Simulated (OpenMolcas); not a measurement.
# Pd³⁺ among point charges: CASSCF and CASPT2 levels and susceptibility

Aim: the splitting of the states of Pd³⁺ in the field of 5 point charges, its lowest levels with spin-orbit coupling and its magnetic susceptibility.

Program: OpenMolcas 26.06. Level of theory: state-averaged CASSCF and CASPT2, spin-orbit coupling by RASSI with atomic mean-field integrals. These are calculated values, not measurements, unless marked.

## Step 1: The atom as given

* Species: Pd³⁺ (palladium, Z = 46, 43 electrons)
* Basis: ANO-RCC-VDZP [6s5p3d1f], 43 functions
* Scalar Hamiltonian: DKH2, point nucleus
* Inactive shells: 1s 2s 2p 3s 3p 3d 4s 4p
* Active space: 7 electrons in 5 orbitals (4d)
* Some configurations of this space: 4d7
* Orbitals: optimised for each spin and parity, averaged over all roots

The outer shells:

4d7
```
4d [↑↓][↑↓][↑ ][↑ ][↑ ]
```

The ion sits among 5 point charges of -1 e arranged as a trigonal bipyramid (D3h), 2.23 Å from the ion, with the axial distance 2.386 Å.

Each step is its own input file, run in one work folder so that later steps find the files of earlier ones. Labels, J, g values, rates, χT and fits are worked out afterwards by a script from the matrices that RASSI stores.

## Step 2: Basis and integrals

File a.inp:

```
&GATEWAY
Coord
1

Pd 0.0 0.0 0.0
Basis=ANO-RCC-VDZP
Group=NoSym
NoMove
AngMom=0.0 0.0 0.0
AMFI
XField
5 Angstrom 0
2.230000 0.000000 0.000000 -1.000000
-1.115000 1.931237 0.000000 -1.000000
-1.115000 -1.931237 0.000000 -1.000000
0.000000 0.000000 2.386100 -1.000000
0.000000 0.000000 -2.386100 -1.000000
&SEWARD
```

Launch:

```console
$ OMP_NUM_THREADS=1 MOLCAS_MEM=1689 MOLCAS_PROJECT=a pymolcas a.inp > a.log
```

The program printed:

```text
Basis set label: PD.ANO-RCC...6S5P3D1F.

      Electronic valence basis set:
      ------------------
      Associated Effective Charge  46.000000 au
      Associated Actual Charge     46.000000 au
      Nuclear Model: Point charge

      Shell  nPrim  nBasis  Cartesian Spherical Contaminant
         s      21       6        X
         p      18       5        X
         d      13       3                 X
         f       6       1                 X
                  Relativistic Douglas-Kroll-Hess integrals:
                    - DKH order of Hamiltonian: 2
                    - DKH order of Properties : 0
                  Atomic mean-field integrals
```

## Step 3: CASSCF: quartets, 10 roots

File a.inp:

```
&RASSCF
FileOrb=start.orb
Symmetry=1
Spin=4
nActEl=7 0 0
Inactive=18
Ras2=5
CIRoot=10 10 1
SDav=10
CIMx=300
Iter=120 100
PrWF=0.3
OrbListing=Nothing
MaxOrb=0
>>> COPY $Project.JobIph JOB001
```

start.orb holds the contracted functions of the basis, ordered by shell, or the orbitals of the step before.

The program printed, shortened:

```text
[...]
      Number of active orbitals                  5
[...]
      Spin quantum number                      1.5
[...]
      Active orbitals                            5
[...]
      Number of CSFs                            10
      Number of root(s) required                10
[...]
      Convergence after  8 iterations
[...]
      Natural orbitals and occupation numbers for root  1
      sym 1:   1.179574   1.820426   1.000000   1.820426   1.179574
      Natural orbitals and occupation numbers for root  2
      sym 1:   1.500000   1.500000   1.000000   1.500000   1.500000
      Natural orbitals and occupation numbers for root  3
      sym 1:   1.500000   1.500000   1.000000   1.500000   1.500000
::    RASSCF root number  1 Total energy:  -5043.32825079
::    RASSCF root number  2 Total energy:  -5043.32686313
::    RASSCF root number  3 Total energy:  -5043.32685338
[...]
::    RASSCF root number  7 Total energy:  -5043.31810654
::    RASSCF root number  8 Total energy:  -5043.25777372
::    RASSCF root number  9 Total energy:  -5043.25497294
::    RASSCF root number 10 Total energy:  -5043.25497293
```

## Step 4: CASSCF: doublets, 40 roots

File a.inp:

```
&RASSCF
FileOrb=start.orb
Symmetry=1
Spin=2
nActEl=7 0 0
Inactive=18
Ras2=5
CIRoot=40 40 1
SDav=40
CIMx=300
Iter=120 100
PrWF=0.3
OrbListing=Nothing
MaxOrb=0
>>> COPY $Project.JobIph JOB002
```

The program printed, shortened:

```text
[...]
      Number of active orbitals                  5
[...]
      Spin quantum number                      0.5
[...]
      Active orbitals                            5
[...]
      Number of CSFs                            40
      Number of root(s) required                40
[...]
      Convergence after  7 iterations
[...]
      Natural orbitals and occupation numbers for root  1
      sym 1:   1.580215   1.681948   0.786165   1.679725   1.271947
      Natural orbitals and occupation numbers for root  2
      sym 1:   1.271942   1.679725   0.786167   1.681948   1.580218
      Natural orbitals and occupation numbers for root  3
      sym 1:   1.375125   1.500000   1.249750   1.500000   1.375125
::    RASSCF root number  1 Total energy:  -5043.25414068
::    RASSCF root number  2 Total energy:  -5043.25414068
::    RASSCF root number  3 Total energy:  -5043.25239399
[...]
::    RASSCF root number 27 Total energy:  -5043.21836905
::    RASSCF root number 28 Total energy:  -5043.21836905
::    RASSCF root number 29 Total energy:  -5043.16234234
::    RASSCF root number 30 Total energy:  -5043.16184075
```

## Step 5: RASSI: spin-orbit coupling between the states

File a.inp:

```
&RASSI
NrOfJobIphs=2 10 40
1 2 3 4 5 6 7 8 9 10
1 2 3 4 5 6 7 8 9 10 11 12 13 14 15 16 17 18 19 20 21 22 23 24 25 26 27
28 29 30 31 32 33 34 35 36 37 38 39 40
IphNames
JOB001
JOB002
EJob
SpinOrbit
DIPRint=1.0
SOCoupling=1000.0
Subsets=2
Property=9
'ANGMOM' 1 'ANGMOM' 2 'ANGMOM' 3 'MLTPL  1' 1 'MLTPL  1' 2 'MLTPL  1' 3
'AMFI' 1 'AMFI' 2 'AMFI' 3
SOProperty=3
'ANGMOM' 1 'ANGMOM' 2 'ANGMOM' 3
```

The program printed, shortened:

```text
SPIN-FREE ENERGIES:
  (Shifted by EMIN (a.u.) =      -5043.3282507947)
 SF State       Relative EMIN(au)   Rel lowest level(eV)    D:o, cm**(-1)      L_eff
     1             0.0000000000        0.0000000000              0.0000         3.0
     2             0.0013876694        0.0377604093            304.5582         3.0
     3             0.0013974110        0.0380254902            306.6963         3.0
     4             0.0038380370        0.1044383061            842.3517         3.0
     5             0.0038380378        0.1044383302            842.3519         3.0
     6             0.0101442532        0.2760391909           2226.4062         3.0
     7             0.0101442557        0.2760392599           2226.4068         3.0
     8             0.0704770794        1.9177790301          15467.9310         1.0
     9             0.0732778583        1.9939921067          16082.6309         1.0
    10             0.0732778601        1.9939921536          16082.6313         1.0
[...]
Eigenvalues of complex Hamiltonian:
   -----------------------------------
  (Shifted by EMIN (a.u.) =      -5043.3282507947)
 SO State       Relative EMIN(au)   Rel lowest level(eV)    D:o, cm**(-1)     J-value
     1            -0.0125674889        0.0000000000              0.0000         1.7
     2            -0.0125674889        0.0000000000              0.0000         1.7
     3            -0.0119928110        0.0156377821            126.1272         4.5
     4            -0.0119928110        0.0156377821            126.1272         4.5
     5            -0.0105450213        0.0550341454            443.8803         4.2
     6            -0.0105450213        0.0550341454            443.8803         4.2
     7            -0.0083514975        0.1147229685            925.3031         2.9
     8            -0.0083514975        0.1147229685            925.3031         2.9
     9            -0.0079966187        0.1243797133           1003.1900         3.8
    10            -0.0079966187        0.1243797133           1003.1900         3.8
    11             0.0025718177        0.4119615192           3322.6937         2.6
[...]
```

Time for these steps: 11 s (1 thread of Arm Neoverse V1, shared host).

States without spin-orbit coupling:

```
state  degeneracy  E (cm-1)  free-ion L (%)
  4A2           1         0         F (100)
  4A1           1       305         F (100)
  4A2           1       307         F (100)
   4E           2       842         F (100)
   4E           2      2226         F (100)
  4A2           1     15468         P (100)
   4E           2     16083         P (100)
   2E           2     16265          G (92)
  2A2           1     16649          G (99)
  2A1           1     16656          G (99)
   2E           2     16728          G (97)
  2A1           1     16843          G (98)
   2E           2     16864          G (95)
   2E           2     21116          P (53)
  2A2           1     21187          P (51)
  2A1           1     21420          H (99)
  2A2           1     21424          H (99)
   2E           2     21722          H (91)
   2E           2     21868          H (95)
   2E           2     22441          H (49)
   2E           2     22580         H (100)
  2A2           1     22618          H (51)
  2A1           1     23843          D (98)
   2E           2     23922          D (94)
```

With spin-orbit coupling:

```csv
E (cm-1),Degeneracy,Label,2S+1,g
0.0,2,E3/2,4,0.00 0.00 11.96
126.1,2,E1/2,4,1.57 6.67 6.67
443.9,2,E3/2,4,0.00 0.00 4.56
925.3,2,E1/2,4,0.05 0.05 8.66
1003,2,E1/2,4,0.05 0.05 6.82
3323,2,E1/2,4,0.00 0.00 5.38
3487,2,E3/2,4,0.00 0.00 3.84
3632,2,E1/2,4,1.40 5.05 5.05
3875,2,E1/2,4,0.00 0.00 9.28
5000,2,E3/2,4,0.00 0.00 1.66
5446,2,E1/2,4,2.37 3.08 3.08
5773,2,E1/2,4,0.00 0.00 5.77
6857,2,E3/2,4,0.00 0.00 1.97
7110,2,E1/2,4,0.72 0.72 1.32
16877,2,E3/2,4,0.00 0.00 5.53
17145,2,E1/2,4,2.32 2.76 2.76
17209,2,E1/2,2,0.09 0.09 5.93
17395,2,E1/2,4,0.82 1.18 1.18
17501,2,E1/2,2,0.07 0.07 7.54
17522,2,E3/2,4,0.00 0.00 4.08
17686,2,E1/2,4,0.02 0.02 7.67
17816,2,E3/2,2,0.00 0.00 3.48
18165,2,E1/2,2,1.18 5.39 5.39
18287,2,E3/2,2,0.00 0.00 9.83
```

The table of states holds 24 of 33 computed; the rest, higher up, is left out. Labels of spin-orbit levels are those of the rotation subgroup (D3 for D3h). Principal g values are given for doublets only; a zero marks a field direction without first-order Zeeman splitting.

Powder χT (cm³ K/mol): 4.47 at 2 K, 4.48 at 5 K, 4.49 at 10 K, 4.50 at 20 K, 4.53 at 50 K, 4.54 at 100 K, 4.63 at 150 K, 4.74 at 200 K, 4.85 at 250 K, 4.93 at 300 K.

Orbitals of the lowest block (energies include the constant potential of the surroundings):

```
shell     space  energy (hartree)  mean occupation  ⟨r²⟩ (bohr²)
   1s  inactive         -899.3695            2.000       0.00133
   2s  inactive         -134.7000            2.000        0.0224
   2p  inactive         -120.6326            6.000        0.0177
   3s  inactive          -25.9043            2.000         0.163
   3p  inactive          -21.1476            6.000         0.165
   3d  inactive          -13.5707           10.000         0.152
   4s  inactive           -4.2050            2.000          1.02
   4p  inactive           -2.7361            6.000          1.21
   4d      RAS2                              7.000          2.05
```

## Step 6: CASPT2: IPEA 0.25, imaginary shift 0.1 (closed shells correlated: 4s 4p)

File a.inp:

```
>>> COPY JOB001 $Project.JobIph
&CASPT2
Multistate=10 1 2 3 4 5 6 7 8 9 10
NoMult
Frozen=14
IPEA=0.25
Imaginary=0.1
MaxIter=60
WThr=0.0 0.3 0.05
PrWF=0.5
NoMix
>>> COPY JOB002 $Project.JobIph
&CASPT2
Multistate=40 1 2 3 4 5 6 7 8 9 10 11 12 13 14 15 16 17 18 19 20 21 22
23 24 25 26 27 28 29 30 31 32 33 34 35 36 37 38 39 40
NoMult
Frozen=14
IPEA=0.25
Imaginary=0.1
MaxIter=60
WThr=0.0 0.3 0.05
PrWF=0.5
NoMix
```

The program printed:

```text
Orbital specifications:
      -----------------------

      Symmetry species                           1
                                                 a
      Frozen orbitals                           14
      Inactive orbitals                          4
      Active orbitals                            5
      Secondary orbitals                        20
      Deleted orbitals                           0
      Number of basis functions                 43
Type of calculation                        SS-CASPT2
      Fock operator                              state-specific
      IPEA shift                                 0.25
      Real shift                                 0.00
      Imaginary shift                            0.10
      The input orbitals will be transformed to quasi-canonical
Reference energy:       -5043.3282507947
      E2 (Non-variational):      -0.2906019826
      Shift correction:          -0.0001256999
      E2 (Variational):          -0.2907276825
      Total energy:           -5043.6189784772
      Residual norm:              0.0000000354
      Reference weight:           0.94555
      Contributions to the CASPT2 correlation energy
      Active & Virtual Only:         -0.1204147622
      One Inactive Excited:          -0.1225849225
      Two Inactive Excited:          -0.0476022979
Reference energy:       -5043.3268631253
      E2 (Non-variational):      -0.2918584174
      Shift correction:          -0.0001279739
      E2 (Variational):          -0.2919863913
      Total energy:           -5043.6188495166
      Residual norm:              0.0000009150
      Reference weight:           0.94502
      Contributions to the CASPT2 correlation energy
      Active & Virtual Only:         -0.1211462258
      One Inactive Excited:          -0.1230638486
      Two Inactive Excited:          -0.0476483430
::    CASPT2 Root  1     Total energy:  -5043.61897848
::    CASPT2 Root  2     Total energy:  -5043.61884952
::    CASPT2 Root  3     Total energy:  -5043.61884107
::    CASPT2 Root  4     Total energy:  -5043.61600760
::    CASPT2 Root  5     Total energy:  -5043.61600774
::    CASPT2 Root  6     Total energy:  -5043.60717919
::    CASPT2 Root  7     Total energy:  -5043.60661223
::    CASPT2 Root  8     Total energy:  -5043.55672197
::    CASPT2 Root  9     Total energy:  -5043.55405580
::    CASPT2 Root 10     Total energy:  -5043.55405597
Orbital specifications:
      -----------------------

      Symmetry species                           1
                                                 a
      Frozen orbitals                           14
      Inactive orbitals                          4
      Active orbitals                            5
      Secondary orbitals                        20
      Deleted orbitals                           0
      Number of basis functions                 43
Type of calculation                        SS-CASPT2
      Fock operator                              state-specific
      IPEA shift                                 0.25
      Real shift                                 0.00
      Imaginary shift                            0.10
      The input orbitals will be transformed to quasi-canonical
Reference energy:       -5043.2541406767
      E2 (Non-variational):      -0.2963692590
      Shift correction:          -0.0001297440
      E2 (Variational):          -0.2964990030
      Total energy:           -5043.5506396797
      Residual norm:              0.0000006896
      Reference weight:           0.94425
      Contributions to the CASPT2 correlation energy
      Active & Virtual Only:         -0.1217321185
      One Inactive Excited:          -0.1257419960
      Two Inactive Excited:          -0.0488951444
Reference energy:       -5043.2541406759
      E2 (Non-variational):      -0.2963447928
      Shift correction:          -0.0001295637
      E2 (Variational):          -0.2964743565
      Total energy:           -5043.5506150324
      Residual norm:              0.0000006896
      Reference weight:           0.94427
      Contributions to the CASPT2 correlation energy
      Active & Virtual Only:         -0.1217252166
      One Inactive Excited:          -0.1257270717
      Two Inactive Excited:          -0.0488925045
::    CASPT2 Root  1     Total energy:  -5043.55063968
::    CASPT2 Root  2     Total energy:  -5043.55061503
::    CASPT2 Root  3     Total energy:  -5043.54960359
::    CASPT2 Root  4     Total energy:  -5043.54958309
::    CASPT2 Root  5     Total energy:  -5043.54933577
::    CASPT2 Root  6     Total energy:  -5043.54933590
::    CASPT2 Root  7     Total energy:  -5043.54907953
::    CASPT2 Root  8     Total energy:  -5043.54875469
::    CASPT2 Root  9     Total energy:  -5043.54882664
::    CASPT2 Root 10     Total energy:  -5043.53372778
::    CASPT2 Root 11     Total energy:  -5043.53372645
::    CASPT2 Root 12     Total energy:  -5043.53364245
::    CASPT2 Root 13     Total energy:  -5043.52755577
::    CASPT2 Root 14     Total energy:  -5043.52753984
::    CASPT2 Root 15     Total energy:  -5043.52593885
::    CASPT2 Root 16     Total energy:  -5043.52596970
::    CASPT2 Root 17     Total energy:  -5043.52552019
::    CASPT2 Root 18     Total energy:  -5043.52554150
::    CASPT2 Root 19     Total energy:  -5043.52704912
::    CASPT2 Root 20     Total energy:  -5043.52704840
::    CASPT2 Root 21     Total energy:  -5043.52109024
::    CASPT2 Root 22     Total energy:  -5043.52108863
::    CASPT2 Root 23     Total energy:  -5043.52575122
::    CASPT2 Root 24     Total energy:  -5043.52352533
::    CASPT2 Root 25     Total energy:  -5043.52158102
::    CASPT2 Root 26     Total energy:  -5043.52158018
::    CASPT2 Root 27     Total energy:  -5043.52090945
::    CASPT2 Root 28     Total energy:  -5043.52091045
::    CASPT2 Root 29     Total energy:  -5043.46986269
::    CASPT2 Root 30     Total energy:  -5043.46944540
```

Time for this run: 4.8 s (1 thread of Arm Neoverse V1, shared host).

SS-CASPT2: lowest energy less the reference's lowest, -0.2907 hartree; reference weights 0.939 to 0.946.

States without spin-orbit coupling:

```
state  degeneracy  E (cm-1)  free-ion L (%)
  4A2           1         0         F (100)
  4A1           1        28         F (100)
  4A2           1        30         F (100)
   4E           2       652         F (100)
   4E           2      2652         F (100)
  4A2           1     13664         P (100)
   4E           2     14249         P (100)
   2E           2     15001          G (92)
  2A2           1     15226          G (99)
  2A1           1     15231          G (99)
   2E           2     15285          G (97)
  2A1           1     15341          G (98)
   2E           2     15404          G (95)
   2E           2     18711          P (53)
  2A2           1     18729          P (51)
  2A1           1     20065          H (99)
  2A2           1     20068          H (99)
   2E           2     20176          H (49)
   2E           2     20416          H (91)
  2A2           1     20461          H (51)
   2E           2     20509          H (95)
  2A1           1     20950          D (98)
   2E           2     21376          D (94)
   2E           2     21484         H (100)
```

With spin-orbit coupling:

| E (cm-1) | Degeneracy | Label | 2S+1 | g |
| --- | --- | --- | --- | --- |
| 0 | 2 | E3/2 | 4 | 0.00 0.00 11.95 |
| 330 | 2 | E1/2 | 4 | 1.56 6.67 6.67 |
| 650 | 2 | E3/2 | 4 | 0.00 0.00 4.57 |
| 1130 | 2 | E1/2 | 4 | 0.02 0.02 8.48 |
| 1260 | 2 | E1/2 | 4 | 0.02 0.02 6.90 |
| 3400 | 2 | E1/2 | 4 | 0.00 0.00 5.19 |
| 3810 | 2 | E1/2 | 4 | 1.61 5.01 5.01 |
| 3820 | 2 | E3/2 | 4 | 0.00 0.00 3.83 |
| 4370 | 2 | E1/2 | 4 | 0.00 0.00 9.45 |
| 5050 | 2 | E3/2 | 4 | 0.00 0.00 1.56 |
| 5620 | 2 | E1/2 | 4 | 2.39 2.82 2.82 |
| 6210 | 2 | E1/2 | 4 | 0.00 0.00 5.88 |
| 7260 | 2 | E3/2 | 4 | 0.00 0.00 2.08 |
| 7620 | 2 | E1/2 | 4 | 0.52 0.52 1.53 |
| 15260 | 2 | E3/2 | 4 | 0.00 0.00 5.41 |
| 15550 | 2 | E1/2 | 4 | 0.36 0.36 2.30 |
| 15770 | 2 | E1/2 | 4 | 0.83 1.23 1.23 |
| 15930 | 2 | E3/2 | 4 | 0.00 0.00 4.15 |
| 16000 | 2 | E1/2 | 4 | 0.01 0.01 7.52 |
| 16380 | 2 | E1/2 | 2 | 0.39 0.39 6.02 |
| 16430 | 2 | E1/2 | 2 | 0.40 0.40 7.51 |
| 16710 | 2 | E3/2 | 2 | 0.00 0.00 3.53 |
| 16880 | 2 | E1/2 | 2 | 1.19 5.37 5.37 |
| 17200 | 2 | E3/2 | 2 | 0.00 0.00 9.85 |

Powder χT (cm³ K/mol): 4.47 at 2 K, 4.47 at 5 K, 4.48 at 10 K, 4.49 at 20 K, 4.53 at 50 K, 4.60 at 100 K, 4.66 at 150 K, 4.72 at 200 K, 4.80 at 250 K, 4.87 at 300 K.

## Step 7: The methods side by side

A. CASSCF
B. SS-CASPT2, IPEA 0.25, imaginary shift 0.1 (closed shells correlated: 4s 4p)

```
method  ground state  first state of that spin (cm-1)  first gap with spin-orbit (cm-1)  χT at 300 K
     A           4A2                        4A1 304.6                             126.1         4.93
     B           4A2                         4A1 28.3                             325.1         4.87
```

## Step 8: Results

| quantity | value |
| --- | --- |
| method | SS-CASPT2, IPEA 0.25, imaginary shift 0.1 (closed shells correlated: 4s 4p) |
| spin-free ground state | 4A2, 1-fold in its orbital part |
| first state of the same spin within the active space | 4A1 at 28.3 cm⁻¹ |
| lowest level | 2-fold E3/2, g = 0.00, 0.00, 11.95 |
| next level | 325.1 cm⁻¹ |
| χT at 300 K | 4.87 cm³ K/mol |
| effective moment at 300 K | 6.24 μB |

Cost by method:

```
                                              method  time of its own steps  time with the reference
                                           A. CASSCF                   11 s                     11 s
B. SS-CASPT2, IPEA 0.25, imaginary shift 0.1, +4s 4p                  4.8 s                     16 s
```

Times are of one thread on a shared host.

The spin-free ground state (4A2) comes to 100 % from free-ion F terms and keeps the highest spin of the shell. χT at 300 K is 4.87, against 1.88 cm³ K/mol for the spin alone, so orbital moment adds to it. An active space of the d shell alone favours high spin; real ions in strong fields can be low spin. CASPT2 does not keep the components of a term degenerate, and the means are used. The field of point charges can differ much from that of real complexes. With metal d orbitals alone active, the gaps between spin states are rough; where two lie within a few thousand cm-1, their order is open. Point charges carry no covalency, so the field is a model and not that of real ligands.
